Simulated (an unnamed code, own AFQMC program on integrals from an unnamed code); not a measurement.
# The sulfur atom (triplet): AFQMC on the coupled-cluster ladder, cc-pVTZ

How near does AFQMC come to the top of the ladder for the sulfur atom (triplet)?

Program: unnamed code, Gaussian basis, and an in-house AFQMC program on its integrals; all values are calculated. Level of theory: cc-pVTZ, frozen cores. These are calculated values, not measurements.

To be run: Full CI; PBE (unrestricted); r2SCAN (unrestricted); CCSD(T) on UHF; PBE0 (unrestricted); B3LYP (unrestricted); wB97M-V (unrestricted); B2PLYP (unrestricted); Full CI; Full CI (quintet); CCSDT(Q) on UHF; CCSDTQ on UHF; Phaseless AFQMC, CISD trial on UHF; Phaseless AFQMC, single-determinant trial on UHF; Free-projection AFQMC, CISD trial on UHF.

## (1) The atom

A free atom, in its lowest state of this spin that the program finds.

1 atom, charge 0, spin multiplicity 3.

## (2) Full CI

Input file in.yaml:

```yaml
crystal:
  periodic: [false, false, false]
  atoms:
    - {symbol: S, position_ang: [0.000000, 0.000000, 0.000000]}
basis:
  gaussian: {orbitals: cc-pVTZ}
magnetization: {spin_polarized: false, initial_magnetization: 2}
correlation: {method: fci, electrons: outside_noble_gas}
```

Launch:

```
$ dft run in.yaml --threads 1 --pin off --events-out ev --progress --plain --max-ram 16896MiB --backend cuda --devices 0, --max-vram 18GiB
```

The program printed:

```text
Functional definition: HF
  name "HF"
  cite "Fock, Z. Phys. 61, 126 (1930) doi:10.1007/BF01340294"
  parent pbe
  exchange = exact_x
  correlation = 0
306 factors; integrals over basis functions are off by at most 3.3e-8 eV
mean field evaluation 1: about -10816.4315 eV, gradient 5.4e0 eV
mean field evaluation 2: about -10816.4315 eV, gradient 5.4e0 eV
mean field evaluation 4: about -10816.6238 eV, gradient 2.9e-1 eV
mean field evaluation 8: about -10816.6243 eV, gradient 4.8e-4 eV
mean field evaluation 16: about -10816.6243 eV, gradient 1.9e-6 eV
mean field -10816.62432996 eV, -397.5036123546 hartree, gradient 2.1e-6 eV, S^2 2.000000; 3 other end points of the search recorded, 0 dependent functions left out
mean field evaluation 32: about -10816.5126 eV, gradient 5.4e0 eV
5 core orbitals not correlated: weight in the atoms' cores, before any rotation towards them, 1.000 or more for the frozen orbitals, at most 0.000 for the correlated occupied ones
reference -10816.62432996 eV, -397.5036123546 hartree; 4, 2 occupied and 25, 27 virtual orbitals, 306 factors
state -10820.72144331 eV, -397.6541784930 hartree
Total energy: -10820.72144331 eV, -397.6541784930 hartree
```

Run time: 3.4 s. Hardware: 1 × NVIDIA H100 80GB HBM3 with 1 thread of AMD EPYC 7R13 (Zen 3), shared host.

From the report: 1,669,116 determinants, symmetry B3g.

## (3) PBE (unrestricted)

Input file in.yaml:

```yaml
crystal:
  periodic: [false, false, false]
  atoms:
    - {symbol: S, position_ang: [0.000000, 0.000000, 0.000000]}
basis:
  gaussian: {orbitals: cc-pVTZ}
magnetization: {spin_polarized: true, initial_magnetization: 2}
hamiltonian: {xc: {name: PBE}}
output: {orbitals: {seedname: orbitals}}
```

Launch:

```
$ dft run in.yaml --threads 1 --pin off --events-out ev --progress --plain --max-ram 5632MiB --backend cpu
```

The program printed:

```text
Functional definition: PBE
  name "PBE"
  cite "Perdew, Burke & Ernzerhof, Phys. Rev. Lett. 77, 3865 (1996) doi:10.1103/PhysRevLett.77.3865"
  parent pbe
  parameter kappa = 0.804
  parameter beta = 0.06672455060314922
  exchange = pbe_x(kappa = kappa, mu = beta*pi^2/3)
  correlation = pbe_c(beta = beta)
268 factors; their error is unknown
mean field evaluation 1: about -10828.4611 eV, gradient 5.0e0 eV
mean field evaluation 2: about -10828.5773 eV, gradient 3.0e0 eV
mean field evaluation 4: about -10828.6234 eV, gradient 6.4e-2 eV
mean field evaluation 8: about -10828.6098 eV, gradient 3.8e-4 eV
mean field evaluation 16: about -10828.6103 eV, gradient 2.4e-4 eV
mean field evaluation 32: about -10828.6098 eV, gradient 1.1e-5 eV
mean field -10828.60977390 eV, -397.9440692955 hartree, gradient 1.2e-6 eV, S^2 2.003670; 3 other end points of the search recorded, 0 dependent functions left out
reference -10828.60979479 eV, -397.9440700632 hartree; 9, 7 occupied and 25, 27 virtual orbitals, 268 factors
Total energy: -10828.60979479 eV, -397.9440700632 hartree
```

Wall time 0.56 s (1 thread of AMD EPYC 7R13 (Zen 3), shared host).

From the report: ⟨S²⟩ of the determinant 2.004 (pure triplet: 2.00).

## (4) r2SCAN (unrestricted)

Changes to in.yaml since step 3:

```diff
@@ -7,3 +7,2 @@
 magnetization: {spin_polarized: true, initial_magnetization: 2}
-hamiltonian: {xc: {name: PBE}}
-output: {orbitals: {seedname: orbitals}}
+hamiltonian: {xc: {name: r2SCAN}}
```

Launched as before.

The program printed:

```text
Functional definition: r2SCAN
  name "r2SCAN"
  cite "Furness, Kaplan, Ning, Perdew & Sun, J. Phys. Chem. Lett. 11, 8208 (2020) doi:10.1021/acs.jpclett.0c02405"
  cite "Furness, Kaplan, Ning, Perdew & Sun, J. Phys. Chem. Lett. 11, 9248 (2020) doi:10.1021/acs.jpclett.0c03077"
  parent r2scan
  parameter k0 = 0.174
  parameter k1 = 0.065
  parameter a1 = 4.9479
  exchange = r2scan_x(k0 = k0, k1 = k1, a1 = a1)
  correlation = r2scan_c
268 factors; their error is unknown
mean field evaluation 1: about -10832.4266 eV, gradient 4.8e0 eV
mean field evaluation 2: about -10832.5636 eV, gradient 2.0e0 eV
mean field evaluation 4: about -10832.5840 eV, gradient 7.0e-2 eV
mean field evaluation 8: about -10832.5683 eV, gradient 2.4e-3 eV
mean field evaluation 16: about -10832.5683 eV, gradient 7.4e-2 eV
mean field -10832.56827502 eV, -398.0895415285 hartree, gradient 3.9e-5 eV, S^2 2.006729; 1 other end points of the search recorded, 0 dependent functions left out
reference -10832.56828159 eV, -398.0895417700 hartree; 9, 7 occupied and 25, 27 virtual orbitals, 268 factors
Total energy: -10832.56828159 eV, -398.0895417700 hartree
```

It took 0.8 s on 1 thread of AMD EPYC 7R13 (Zen 3), shared host.

From the report: ⟨S²⟩ of the determinant 2.007 (pure triplet: 2.00).

## (5) CCSD(T) on UHF

Changes to in.yaml since step 4:

```diff
@@ -7,2 +7,2 @@
 magnetization: {spin_polarized: true, initial_magnetization: 2}
-hamiltonian: {xc: {name: r2SCAN}}
+correlation: {method: ccsd_t, electrons: outside_noble_gas, hamiltonian_folder: ham}
```

Launch:

```
$ dft run in.yaml --threads 1 --pin off --events-out ev --progress --plain --max-ram 16896MiB --backend cuda --devices 0, --max-vram 18GiB
```

The program printed:

```text
Functional definition: HF
  name "HF"
  cite "Fock, Z. Phys. 61, 126 (1930) doi:10.1007/BF01340294"
  parent pbe
  exchange = exact_x
  correlation = 0
191 factors; integrals over basis functions are off by at most 9.2e-5 eV
mean field evaluation 1: about -10816.5126 eV, gradient 5.4e0 eV
mean field evaluation 2: about -10816.5139 eV, gradient 5.4e0 eV
mean field evaluation 4: about -10816.7732 eV, gradient 6.0e-1 eV
mean field evaluation 8: about -10816.7783 eV, gradient 1.5e-3 eV
mean field evaluation 16: about -10816.7759 eV, gradient 1.9e-1 eV
mean field evaluation 32: about -10816.7783 eV, gradient 1.4e-6 eV
mean field evaluation 64: about -10816.7783 eV, gradient 1.5e-3 eV
mean field -10816.77825292 eV, -397.5092689193 hartree, gradient 8.1e-7 eV, S^2 2.011560; 4 other end points of the search recorded, 0 dependent functions left out
5 core orbitals not correlated: weight in the atoms' cores, before any rotation towards them, 1.000 or more for the frozen orbitals, at most 0.000 for the correlated occupied ones
reference -10816.77825292 eV, -397.5092689193 hartree; 4, 2 occupied and 25, 27 virtual orbitals, 191 factors
second order -3.17102021 eV of doubles, -0.00000000 eV of singles
cycle   1  -3.64443992 eV  change   -4.7e-1 eV  update   4.5e-2
cycle   2  -3.78791441 eV  change   -1.4e-1 eV  update   1.5e-2
cycle   3  -3.79539664 eV  change   -7.5e-3 eV  update   3.1e-3
cycle   4  -3.79526423 eV  change    1.3e-4 eV  update   4.6e-4
cycle   5  -3.79517780 eV  change    8.6e-5 eV  update   1.1e-4
cycle   6  -3.79523034 eV  change   -5.3e-5 eV  update   3.3e-5
cycle   7  -3.79522542 eV  change    4.9e-6 eV  update   9.4e-6
cycle   8  -3.79522319 eV  change    2.2e-6 eV  update   2.2e-6
perturbative correction -0.12538241 eV, -0.0046077185 hartree
Total energy: -10820.69885852 eV, -397.6533485176 hartree
```

It took 1.5 s on 1 × NVIDIA H100 80GB HBM3 with 1 thread of AMD EPYC 7R13 (Zen 3), shared host.

From the report: ⟨S²⟩ of the determinant 2.012 (pure triplet: 2.00); correlation -3.9206 eV; T1 0.010; largest double amplitude 0.06.

This run also writes the integrals to the folder ham.

## (6) PBE0 (unrestricted)

Input file in.yaml:

```yaml
crystal:
  periodic: [false, false, false]
  atoms:
    - {symbol: S, position_ang: [0.000000, 0.000000, 0.000000]}
basis:
  gaussian: {orbitals: cc-pVTZ}
magnetization: {spin_polarized: true, initial_magnetization: 2}
hamiltonian: {xc: {name: PBE0}}
output: {orbitals: {seedname: orbitals}}
```

Launch:

```
$ dft run in.yaml --threads 1 --pin off --events-out ev --progress --plain --max-ram 5632MiB --backend cpu
```

The program printed:

```text
Functional definition: PBE0
  name "PBE0"
  cite "Adamo & Barone, J. Chem. Phys. 110, 6158 (1999) doi:10.1063/1.478522"
  cite "Perdew, Burke & Ernzerhof, Phys. Rev. Lett. 77, 3865 (1996) doi:10.1103/PhysRevLett.77.3865"
  parent pbe
  parameter a = 0.25
  parameter kappa = 0.804
  parameter beta = 0.06672455060314922
  exchange = (1 - a)*pbe_x(kappa = kappa, mu = beta*pi^2/3) + a*exact_x
  correlation = pbe_c(beta = beta)
284 factors; their error is unknown
mean field evaluation 1: about -10829.4576 eV, gradient 4.3e0 eV
mean field evaluation 2: about -10829.5685 eV, gradient 1.3e0 eV
mean field evaluation 4: about -10829.5786 eV, gradient 5.7e-2 eV
mean field evaluation 8: about -10829.5922 eV, gradient 8.2e-4 eV
mean field -10829.59221427 eV, -397.9801733134 hartree, gradient 1.1e-5 eV, S^2 2.004779; 0 other end points of the search recorded, 0 dependent functions left out
reference -10829.59223016 eV, -397.9801738972 hartree; 9, 7 occupied and 25, 27 virtual orbitals, 284 factors
Total energy: -10829.59223016 eV, -397.9801738972 hartree
```

Run time: 0.24 s. Hardware: 1 thread of AMD EPYC 7R13 (Zen 3), shared host.

From the report: ⟨S²⟩ of the determinant 2.005 (pure triplet: 2.00).

## (7) B3LYP (unrestricted)

Changes to in.yaml since step 6:

```diff
@@ -7,3 +7,2 @@
 magnetization: {spin_polarized: true, initial_magnetization: 2}
-hamiltonian: {xc: {name: PBE0}}
-output: {orbitals: {seedname: orbitals}}
+hamiltonian: {xc: {name: B3LYP}}
```

Launched as before.

The program printed:

```text
Functional definition: B3LYP
  name "B3LYP"
  cite "Stephens, Devlin, Chabalowski & Frisch, J. Phys. Chem. 98, 11623 (1994) doi:10.1021/j100096a001"
  cite "Becke, Phys. Rev. A 38, 3098 (1988) doi:10.1103/PhysRevA.38.3098"
  cite "Lee, Yang & Parr, Phys. Rev. B 37, 785 (1988) doi:10.1103/PhysRevB.37.785"
  cite "Vosko, Wilk & Nusair, Can. J. Phys. 58, 1200 (1980) doi:10.1139/p80-159"
  parameter a0 = 0.2
  parameter ax = 0.72
  parameter ac = 0.81
  exchange = (1 - a0 - ax)*slater_x + ax*b88_x + a0*exact_x
  correlation = (1 - ac)*vwn_rpa_c + ac*lyp_c
284 factors; their error is unknown
mean field evaluation 1: about -10833.7810 eV, gradient 4.3e0 eV
mean field evaluation 2: about -10833.8801 eV, gradient 1.9e0 eV
mean field evaluation 4: about -10833.8971 eV, gradient 5.4e-2 eV
mean field evaluation 8: about -10833.9055 eV, gradient 6.3e-4 eV
mean field -10833.90546338 eV, -398.1386822942 hartree, gradient 4.5e-6 eV, S^2 2.003639; 0 other end points of the search recorded, 0 dependent functions left out
reference -10833.90560349 eV, -398.1386874432 hartree; 9, 7 occupied and 25, 27 virtual orbitals, 284 factors
Total energy: -10833.90560349 eV, -398.1386874432 hartree
```

Run time: 0.27 s. Hardware: 1 thread of AMD EPYC 7R13 (Zen 3), shared host.

From the report: ⟨S²⟩ of the determinant 2.004 (pure triplet: 2.00).

## (8) wB97M-V (unrestricted)

Changes to in.yaml since step 7:

```diff
@@ -7,2 +7,3 @@
 magnetization: {spin_polarized: true, initial_magnetization: 2}
-hamiltonian: {xc: {name: B3LYP}}
+hamiltonian: {xc: {name: wB97M-V}}
+output: {orbitals: {seedname: orbitals}}
```

Same command.

The program printed:

```text
Functional definition: wB97M-V
  name "wB97M-V"
  cite "Mardirossian & Head-Gordon, J. Chem. Phys. 144, 214110 (2016) doi:10.1063/1.4952647"
  cite "Becke, J. Chem. Phys. 107, 8554 (1997) doi:10.1063/1.475007"
  cite "Vydrov & Van Voorhis, J. Chem. Phys. 133, 244103 (2010) doi:10.1063/1.3521275"
  # Of w^i u^j: cxij and so on, Table III.
  parameter omega = 0.3/bohr
  parameter cx = 0.15
  parameter cx01 = 1.007
  parameter cx10 = 0.259
  parameter css00 = 0.443
  parameter css04 = -1.437
  parameter css10 = -4.535
  parameter css20 = -3.390
  parameter css43 = 4.278
  parameter cos00 = 1.000
  parameter cos10 = 1.358
  parameter cos20 = 2.924
  parameter cos21 = -8.812
  parameter cos60 = -1.390
  parameter cos61 = 9.142
  parameter b = 6.0
  parameter c = 0.01
  gx(w, u) = 1 - cx + cx01*u + cx10*w
  gss(w, u) = css00 + css04*u^4 + css10*w + css20*w^2 + css43*w^4*u^3
  gos(w, u) = cos00 + cos10*w + (cos20 + cos21*u)*w^2 + (cos60 + cos61*u)*w^6
  exchange = spin_sum(e_x_unif_sr(omega)*gx(b97_w, b97_u_x)) + cx*exact_x_sr(omega) + exact_x_lr(omega)
  correlation = spin_sum(e_c_pw_mod_same_spin*gss(b97_w, b97_u_same))
      + integral(e_c_pw_mod_opposite_spin*gos(b97_w_opposite, b97_u_opposite)) + vv10(b, c)
275 factors; their error is unknown
45 factors; integrals over basis functions are off by at most 5.7e-5 eV
mean field evaluation 1: about -10832.7224 eV, gradient 3.4e0 eV
mean field evaluation 2: about -10832.7864 eV, gradient 6.6e-1 eV
mean field evaluation 4: about -10832.7901 eV, gradient 4.6e-2 eV
mean field evaluation 8: about -10832.7934 eV, gradient 1.3e-3 eV
mean field -10832.79343564 eV, -398.0978160286 hartree, gradient 2.0e-5 eV, S^2 2.002689; 0 other end points of the search recorded, 0 dependent functions left out
reference -10832.79345788 eV, -398.0978168459 hartree; 9, 7 occupied and 25, 27 virtual orbitals, 275 factors
Total energy: -10832.79345788 eV, -398.0978168459 hartree
```

Run time: 0.64 s. Hardware: 1 thread of AMD EPYC 7R13 (Zen 3), shared host.

From the report: ⟨S²⟩ of the determinant 2.003 (pure triplet: 2.00).

## (9) B2PLYP (unrestricted)

Input file in.yaml:

```yaml
crystal:
  periodic: [false, false, false]
  atoms:
    - {symbol: S, position_ang: [0.000000, 0.000000, 0.000000]}
basis:
  gaussian: {orbitals: cc-pVTZ}
magnetization: {spin_polarized: true, initial_magnetization: 2}
hamiltonian: {xc: {name: B2PLYP}}
correlation: {electrons: outside_noble_gas}
```

Same command.

The program printed:

```text
Functional definition: B2PLYP
  name "B2PLYP"
  cite "Grimme, J. Chem. Phys. 124, 034108 (2006) doi:10.1063/1.2148954"
  cite "Becke, Phys. Rev. A 38, 3098 (1988) doi:10.1103/PhysRevA.38.3098"
  cite "Lee, Yang & Parr, Phys. Rev. B 37, 785 (1988) doi:10.1103/PhysRevB.37.785"
  parameter a = 0.53
  parameter c = 0.27
  exchange = (1 - a)*b88_x + a*exact_x
  correlation = (1 - c)*lyp_c + c*(mp2_os + mp2_ss)
191 factors; integrals over basis functions are off by at most 9.2e-5 eV
mean field evaluation 1: about -10828.8785 eV, gradient 4.1e0 eV
mean field evaluation 2: about -10828.8790 eV, gradient 4.1e0 eV
mean field evaluation 4: about -10829.0008 eV, gradient 2.7e-1 eV
mean field evaluation 8: about -10829.0015 eV, gradient 1.6e-3 eV
mean field -10829.00152129 eV, -397.9584657464 hartree, gradient 1.0e-6 eV, S^2 2.005935; 0 other end points of the search recorded, 0 dependent functions left out
5 core orbitals not correlated: weight in the atoms' cores, before any rotation towards them, 1.000 or more for the frozen orbitals, at most 0.000 for the correlated occupied ones
reference -10829.00161107 eV, -397.9584690457 hartree; 4, 2 occupied and 25, 27 virtual orbitals, 191 factors
second order -3.91757131 eV of doubles, -0.00000000 eV of singles
Total energy: -10830.05935532 eV, -397.9973404301 hartree
```

Run time: 0.28 s. Hardware: 1 thread of AMD EPYC 7R13 (Zen 3), shared host.

From the report: ⟨S²⟩ of the determinant 2.006 (pure triplet: 2.00).

## (10) Full CI

Input file in.yaml:

```yaml
hamiltonian:
  integrals:
    folder: ../ham
correlation: {method: fci}
```

Launch:

```
$ dft run in.yaml --threads 1 --pin off --events-out ev --progress --plain --max-ram 16896MiB --backend cuda --devices 0, --max-vram 18GiB
```

The program printed:

```text
Functional definition: HF
  name "HF"
  cite "Fock, Z. Phys. 61, 126 (1930) doi:10.1007/BF01340294"
  parent pbe
  exchange = exact_x
  correlation = 0
reference -10816.77825292 eV, -397.5092689193 hartree; 4, 2 occupied and 25, 27 virtual orbitals, 191 factors
state -10820.72311689 eV, -397.6542399962 hartree
Total energy: -10820.72311689 eV, -397.6542399962 hartree
```

It took 3.9 s on 1 × NVIDIA H100 80GB HBM3 with 1 thread of AMD EPYC 7R13 (Zen 3), shared host.

From the report: 1,206,088 determinants.

## (11) Full CI (quintet)

Input file in.yaml:

```yaml
crystal:
  periodic: [false, false, false]
  atoms:
    - {symbol: S, position_ang: [0.000000, 0.000000, 0.000000]}
basis:
  gaussian: {orbitals: cc-pVTZ}
magnetization: {spin_polarized: false, initial_magnetization: 4}
correlation: {method: fci, electrons: outside_noble_gas}
```

The command is unchanged.

The program printed:

```text
Functional definition: HF
  name "HF"
  cite "Fock, Z. Phys. 61, 126 (1930) doi:10.1007/BF01340294"
  parent pbe
  exchange = exact_x
  correlation = 0
306 factors; integrals over basis functions are off by at most 3.3e-8 eV
mean field evaluation 1: about -10803.5066 eV, gradient 1.1e1 eV
mean field evaluation 2: about -10803.6412 eV, gradient 1.0e1 eV
mean field evaluation 4: about -10804.3548 eV, gradient 2.8e-1 eV
mean field evaluation 8: about -10804.3554 eV, gradient 3.5e-4 eV
mean field evaluation 16: about -10804.3791 eV, gradient 6.6e-1 eV
mean field evaluation 32: about -10804.5728 eV, gradient 1.1e-5 eV
mean field evaluation 64: about -10804.3554 eV, gradient 1.7e-6 eV
mean field evaluation 96: about -10804.5670 eV, gradient 5.2e-1 eV
mean field evaluation 128: about -10804.5728 eV, gradient 1.8e-3 eV
mean field evaluation 160: about -10804.3544 eV, gradient 4.7e-1 eV
mean field evaluation 192: about -10803.7584 eV, gradient 7.5e-1 eV
mean field evaluation 224: about -10804.5612 eV, gradient 3.5e-6 eV
mean field -10804.57282225 eV, -397.0607276153 hartree, gradient 7.4e-7 eV, S^2 6.000000; 19 other end points of the search recorded, 0 dependent functions left out
mean field evaluation 256: about -10804.5849 eV, gradient 5.4e-1 eV
mean field evaluation 288: about -10804.5856 eV, gradient 1.3e-2 eV
mean field evaluation 320: about -10804.4539 eV, gradient 3.7e0 eV
mean field evaluation 352: about -10804.4875 eV, gradient 3.5e-1 eV
mean field evaluation 384: about -10804.4566 eV, gradient 2.6e-1 eV
mean field evaluation 416: about -10804.5866 eV, gradient 1.6e-3 eV
determinant -10804.57282225 eV, -397.0607276153 hartree, with singles and doubles -10807.67463065 eV, -397.1747169713 hartree
determinant -10804.56122053 eV, -397.0603012597 hartree, with singles and doubles -10807.67466316 eV, -397.1747181660 hartree
determinant -10804.35535063 eV, -397.0527356807 hartree, with singles and doubles -10807.67393132 eV, -397.1746912716 hartree
determinant -10804.57282225 eV, -397.0607276153 hartree, with singles and doubles -10807.67478892 eV, -397.1747227875 hartree
determinant -10804.56122053 eV, -397.0603012597 hartree, with singles and doubles -10807.67479169 eV, -397.1747228894 hartree
determinant -10804.35535063 eV, -397.0527356807 hartree, with singles and doubles -10807.67402427 eV, -397.1746946873 hartree
5 core orbitals not correlated: weight in the atoms' cores, before any rotation towards them, 1.000 or more for the frozen orbitals, at most 0.000 for the correlated occupied ones
reference -10804.57282225 eV, -397.0607276153 hartree; 5, 1 occupied and 24, 28 virtual orbitals, 306 factors
state -10807.82529723 eV, -397.1802538661 hartree
5 core orbitals not correlated: weight in the atoms' cores, before any rotation towards them, 1.000 or more for the frozen orbitals, at most 0.000 for the correlated occupied ones
state -10807.82512006 eV, -397.1802473550 hartree
Total energy: -10807.82529723 eV, -397.1802538661 hartree
```

It took 10 s on 1 × NVIDIA H100 80GB HBM3 with 1 thread of AMD EPYC 7R13 (Zen 3), shared host.

From the report: 430,906 determinants, symmetry B2g.

## (12) CCSDT(Q) on UHF

Input file in.yaml:

```yaml
crystal:
  periodic: [false, false, false]
  atoms:
    - {symbol: S, position_ang: [0.000000, 0.000000, 0.000000]}
basis:
  gaussian: {orbitals: cc-pVTZ}
magnetization: {spin_polarized: true, initial_magnetization: 2}
correlation: {method: ccsdt_q, electrons: outside_noble_gas}
```

Same command.

The program printed:

```text
Functional definition: HF
  name "HF"
  cite "Fock, Z. Phys. 61, 126 (1930) doi:10.1007/BF01340294"
  parent pbe
  exchange = exact_x
  correlation = 0
306 factors; integrals over basis functions are off by at most 3.3e-8 eV
mean field evaluation 1: about -10816.5126 eV, gradient 5.4e0 eV
mean field evaluation 2: about -10816.5139 eV, gradient 5.4e0 eV
mean field evaluation 4: about -10816.7733 eV, gradient 6.0e-1 eV
mean field evaluation 8: about -10816.7783 eV, gradient 1.5e-3 eV
mean field evaluation 16: about -10816.7760 eV, gradient 1.9e-1 eV
mean field evaluation 32: about -10816.7783 eV, gradient 1.3e-6 eV
mean field evaluation 64: about -10816.7783 eV, gradient 1.5e-3 eV
mean field -10816.77825314 eV, -397.5092689271 hartree, gradient 8.0e-7 eV, S^2 2.011560; 4 other end points of the search recorded, 0 dependent functions left out
5 core orbitals not correlated: weight in the atoms' cores, before any rotation towards them, 1.000 or more for the frozen orbitals, at most 0.000 for the correlated occupied ones
reference -10816.77825314 eV, -397.5092689271 hartree; 4, 2 occupied and 25, 27 virtual orbitals, 306 factors
second order -3.17103570 eV of doubles, -0.00000000 eV of singles
cycle   1  -3.64444952 eV  change   -4.7e-1 eV  update   5.2e-2
cycle   2  -3.94503566 eV  change   -3.0e-1 eV  update   2.1e-2
cycle   3  -3.93950566 eV  change    5.5e-3 eV  update   4.1e-3
cycle   4  -3.94187277 eV  change   -2.4e-3 eV  update   1.8e-3
cycle   5  -3.94077516 eV  change    1.1e-3 eV  update   4.4e-4
cycle   6  -3.94114659 eV  change   -3.7e-4 eV  update   1.4e-4
cycle   7  -3.94126629 eV  change   -1.2e-4 eV  update   4.0e-5
cycle   8  -3.94119859 eV  change    6.8e-5 eV  update   1.3e-5
cycle   9  -3.94119893 eV  change   -3.3e-7 eV  update   3.6e-6
cycle  10  -3.94120131 eV  change   -2.4e-6 eV  update   9.4e-7
cycle  11  -3.94120086 eV  change    4.5e-7 eV  update   2.8e-7
perturbative correction -0.00324792 eV, -0.0001193587 hartree
Total energy: -10820.72270192 eV, -397.6542247461 hartree
```

Wall time 1.7 s (1 × NVIDIA H100 80GB HBM3 with 1 thread of AMD EPYC 7R13 (Zen 3), shared host).

From the report: ⟨S²⟩ of the determinant 2.012 (pure triplet: 2.00); correlation -3.9444 eV; T1 0.010; largest double amplitude 0.06.

(Continued in part 2 of 2.)
